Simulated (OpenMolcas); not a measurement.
# Tc⁴⁺ among point charges: CASSCF and CASPT2 levels and susceptibility, part 2 of 2

Aim: the splitting of the states of Tc⁴⁺ in the field of 5 point charges, its lowest levels with spin-orbit coupling and its magnetic susceptibility.

OpenMolcas 26.06; ANO-RCC-VDZP, DKH2, active space 3 electrons in 5 orbitals (4d), orbitals: per spin and parity. Surroundings: 5 point charges of -1.3 e arranged as a square pyramid (C4v), 2.16 Å from the ion, with the axial distance 2.268 Å.

## 6. CASPT2: IPEA 0.25, imaginary shift 0.1 (closed shells correlated: 4s 4p)

Contents of a.inp:

```
>>> COPY JOB001 $Project.JobIph
&CASPT2
Multistate=10 1 2 3 4 5 6 7 8 9 10
NoMult
Frozen=14
IPEA=0.25
Imaginary=0.1
MaxIter=60
WThr=0.0 0.3 0.05
PrWF=0.5
NoMix
>>> COPY JOB002 $Project.JobIph
&CASPT2
Multistate=40 1 2 3 4 5 6 7 8 9 10 11 12 13 14 15 16 17 18 19 20 21 22
23 24 25 26 27 28 29 30 31 32 33 34 35 36 37 38 39 40
NoMult
Frozen=14
IPEA=0.25
Imaginary=0.1
MaxIter=60
WThr=0.0 0.3 0.05
PrWF=0.5
NoMix
```

Output:

```text
Orbital specifications:
      -----------------------

      Symmetry species                           1
                                                 a
      Frozen orbitals                           14
      Inactive orbitals                          4
      Active orbitals                            5
      Secondary orbitals                        20
      Deleted orbitals                           0
      Number of basis functions                 43
Type of calculation                        SS-CASPT2
      Fock operator                              state-specific
      IPEA shift                                 0.25
      Real shift                                 0.00
      Imaginary shift                            0.10
      The input orbitals will be transformed to quasi-canonical
Reference energy:       -4285.4946872611
      E2 (Non-variational):      -0.1865948688
      Shift correction:          -0.0000906692
      E2 (Variational):          -0.1866855380
      Total energy:           -4285.6813727991
      Residual norm:              0.0000000270
      Reference weight:           0.96158
      Contributions to the CASPT2 correlation energy
      Active & Virtual Only:         -0.0126132672
      One Inactive Excited:          -0.0857216356
      Two Inactive Excited:          -0.0882599660
Reference energy:       -4285.4884380115
      E2 (Non-variational):      -0.1882957348
      Shift correction:          -0.0000945627
      E2 (Variational):          -0.1883902976
      Total energy:           -4285.6768283091
      Residual norm:              0.0000000614
      Reference weight:           0.96077
      Contributions to the CASPT2 correlation energy
      Active & Virtual Only:         -0.0132143204
      One Inactive Excited:          -0.0863857754
      Two Inactive Excited:          -0.0886956391
::    CASPT2 Root  1     Total energy:  -4285.68137280
::    CASPT2 Root  2     Total energy:  -4285.67682831
::    CASPT2 Root  3     Total energy:  -4285.67682831
::    CASPT2 Root  4     Total energy:  -4285.67019677
::    CASPT2 Root  5     Total energy:  -4285.66260519
::    CASPT2 Root  6     Total energy:  -4285.65831904
::    CASPT2 Root  7     Total energy:  -4285.65831905
::    CASPT2 Root  8     Total energy:  -4285.62161838
::    CASPT2 Root  9     Total energy:  -4285.60078702
::    CASPT2 Root 10     Total energy:  -4285.60078700
Orbital specifications:
      -----------------------

      Symmetry species                           1
                                                 a
      Frozen orbitals                           14
      Inactive orbitals                          4
      Active orbitals                            5
      Secondary orbitals                        20
      Deleted orbitals                           0
      Number of basis functions                 43
Type of calculation                        SS-CASPT2
      Fock operator                              state-specific
      IPEA shift                                 0.25
      Real shift                                 0.00
      Imaginary shift                            0.10
      The input orbitals will be transformed to quasi-canonical
Reference energy:       -4285.4245749543
      E2 (Non-variational):      -0.1951368273
      Shift correction:          -0.0001222970
      E2 (Variational):          -0.1952591243
      Total energy:           -4285.6198340787
      Residual norm:              0.0000000463
      Reference weight:           0.95793
      Contributions to the CASPT2 correlation energy
      Active & Virtual Only:         -0.0157125774
      One Inactive Excited:          -0.0894143722
      Two Inactive Excited:          -0.0900098777
Reference energy:       -4285.4240602254
      E2 (Non-variational):      -0.1942335633
      Shift correction:          -0.0001066716
      E2 (Variational):          -0.1943402349
      Total energy:           -4285.6184004604
      Residual norm:              0.0000009699
      Reference weight:           0.95880
      Contributions to the CASPT2 correlation energy
      Active & Virtual Only:         -0.0157076529
      One Inactive Excited:          -0.0881902521
      Two Inactive Excited:          -0.0903356583
::    CASPT2 Root  1     Total energy:  -4285.61983408
::    CASPT2 Root  2     Total energy:  -4285.61840046
::    CASPT2 Root  3     Total energy:  -4285.61840046
::    CASPT2 Root  4     Total energy:  -4285.61510454
::    CASPT2 Root  5     Total energy:  -4285.61259948
::    CASPT2 Root  6     Total energy:  -4285.61013531
::    CASPT2 Root  7     Total energy:  -4285.61013531
::    CASPT2 Root  8     Total energy:  -4285.61038261
::    CASPT2 Root  9     Total energy:  -4285.60925568
::    CASPT2 Root 10     Total energy:  -4285.60544185
::    CASPT2 Root 11     Total energy:  -4285.60666829
::    CASPT2 Root 12     Total energy:  -4285.60666829
::    CASPT2 Root 13     Total energy:  -4285.60563855
::    CASPT2 Root 14     Total energy:  -4285.60106084
::    CASPT2 Root 15     Total energy:  -4285.59811812
::    CASPT2 Root 16     Total energy:  -4285.59811812
::    CASPT2 Root 17     Total energy:  -4285.58995416
::    CASPT2 Root 18     Total energy:  -4285.58861706
::    CASPT2 Root 19     Total energy:  -4285.58135563
::    CASPT2 Root 20     Total energy:  -4285.58135562
::    CASPT2 Root 21     Total energy:  -4285.58116890
::    CASPT2 Root 22     Total energy:  -4285.58140261
::    CASPT2 Root 23     Total energy:  -4285.57698075
::    CASPT2 Root 24     Total energy:  -4285.57698075
::    CASPT2 Root 25     Total energy:  -4285.56501953
::    CASPT2 Root 26     Total energy:  -4285.55842142
::    CASPT2 Root 27     Total energy:  -4285.55842142
::    CASPT2 Root 28     Total energy:  -4285.55547820
::    CASPT2 Root 29     Total energy:  -4285.53937021
::    CASPT2 Root 30     Total energy:  -4285.53374690
```

This run: 3.9 s of run time, 1 thread of Arm Neoverse V2, shared host.

SS-CASPT2: lowest energy less the reference's lowest, -0.1867 hartree; reference weights 0.952 to 0.962.

States without spin-orbit coupling:

```
  state  degeneracy  E (cm-1)  free-ion L (%)
quartet           1         0         F (100)
quartet           2       997          F (98)
quartet           1      2453          F (77)
quartet           1      4119         F (100)
quartet           2      5060          F (99)
quartet           1     13115          P (77)
doublet           1     13506          G (86)
doublet           2     13821          G (72)
doublet           1     14544          G (83)
doublet           1     15094          G (49)
doublet           1     15581          G (77)
doublet           2     15635          G (60)
doublet           1     15828          G (93)
doublet           2     16396          G (41)
doublet           1     16622          H (49)
doublet           1     16665          H (64)
doublet           1     17626          H (50)
quartet           2     17687          P (97)
doublet           2     18272          P (53)
doublet           1     20064          D (67)
doublet           1     20358          P (86)
doublet           1     21941          H (53)
doublet           2     21951          H (74)
doublet           1     21992          D (53)
```

With spin-orbit coupling:

```csv
E (cm-1),Degeneracy,2S+1,g
0,2,4,1.07 1.90 1.90
550,2,4,0.36 0.36 3.76
1330,2,4,1.31 3.24 3.24
2260,2,4,1.86 3.09 3.09
2550,2,4,1.36 4.99 4.99
2950,2,4,0.54 3.73 3.73
3400,2,4,0.63 0.63 4.05
3950,2,4,2.05 2.76 2.76
4710,2,4,1.91 2.82 2.82
5330,2,4,1.30 1.30 5.95
6570,2,4,2.67 4.32 4.32
6670,2,4,2.89 2.89 6.44
7000,2,4,2.12 3.65 3.65
7230,2,4,1.70 5.79 5.79
13860,2,4,0.11 0.11 5.41
13960,2,4,1.74 2.24 2.24
14320,2,2,0.32 0.32 0.91
14440,2,2,1.59 1.59 3.40
15270,2,2,0.96 2.93 2.93
15410,2,2,0.23 2.98 2.98
15830,2,2,0.22 0.22 4.09
16290,2,2,0.17 0.17 3.04
16870,2,2,2.04 2.76 2.76
17070,2,2,1.61 1.93 1.93
```

Powder χT (cm³ K/mol): 0.26 at 2 K, 0.26 at 5 K, 0.26 at 10 K, 0.27 at 20 K, 0.27 at 50 K, 0.29 at 100 K, 0.30 at 150 K, 0.32 at 200 K, 0.35 at 250 K, 0.37 at 300 K.

## 7. The methods side by side

A. CASSCF
B. SS-CASPT2, IPEA 0.25, imaginary shift 0.1 (closed shells correlated: 4s 4p)

```
method  ground state  first state of that spin (cm-1)  first gap with spin-orbit (cm-1)  χT at 300 K
     A       quartet                     quartet 1372                             436.8         0.45
     B       quartet                    quartet 997.4                             553.8         0.37
```

## 8. Summary of results

This closing draws on all 2 parts.

| quantity | value |
| --- | --- |
| method | SS-CASPT2, IPEA 0.25, imaginary shift 0.1 (closed shells correlated: 4s 4p) |
| spin-free ground state | quartet, 1-fold in its orbital part |
| first state of the same spin within the active space | quartet at 997 cm⁻¹ |
| lowest level | 2-fold, g = 1.07, 1.90, 1.90 |
| next level | 553.8 cm⁻¹ |
| χT at 300 K | 0.37 cm³ K/mol |
| effective moment at 300 K | 1.73 μB |

Cost by method:

```
                                              method  time of its own steps  time with the reference
                                           A. CASSCF                  8.8 s                    8.8 s
B. SS-CASPT2, IPEA 0.25, imaginary shift 0.1, +4s 4p                  3.9 s                     13 s
```

Times are of one thread on a shared host.

The spin-free ground state (quartet) comes to 100 % from free-ion F terms and keeps the highest spin of the shell. χT at 300 K is 0.37, against 1.88 cm³ K/mol for the spin alone, so spin-orbit coupling lowers it. The field of point charges can differ much from that of real complexes. This is an electrostatic model: the charges have no orbitals.
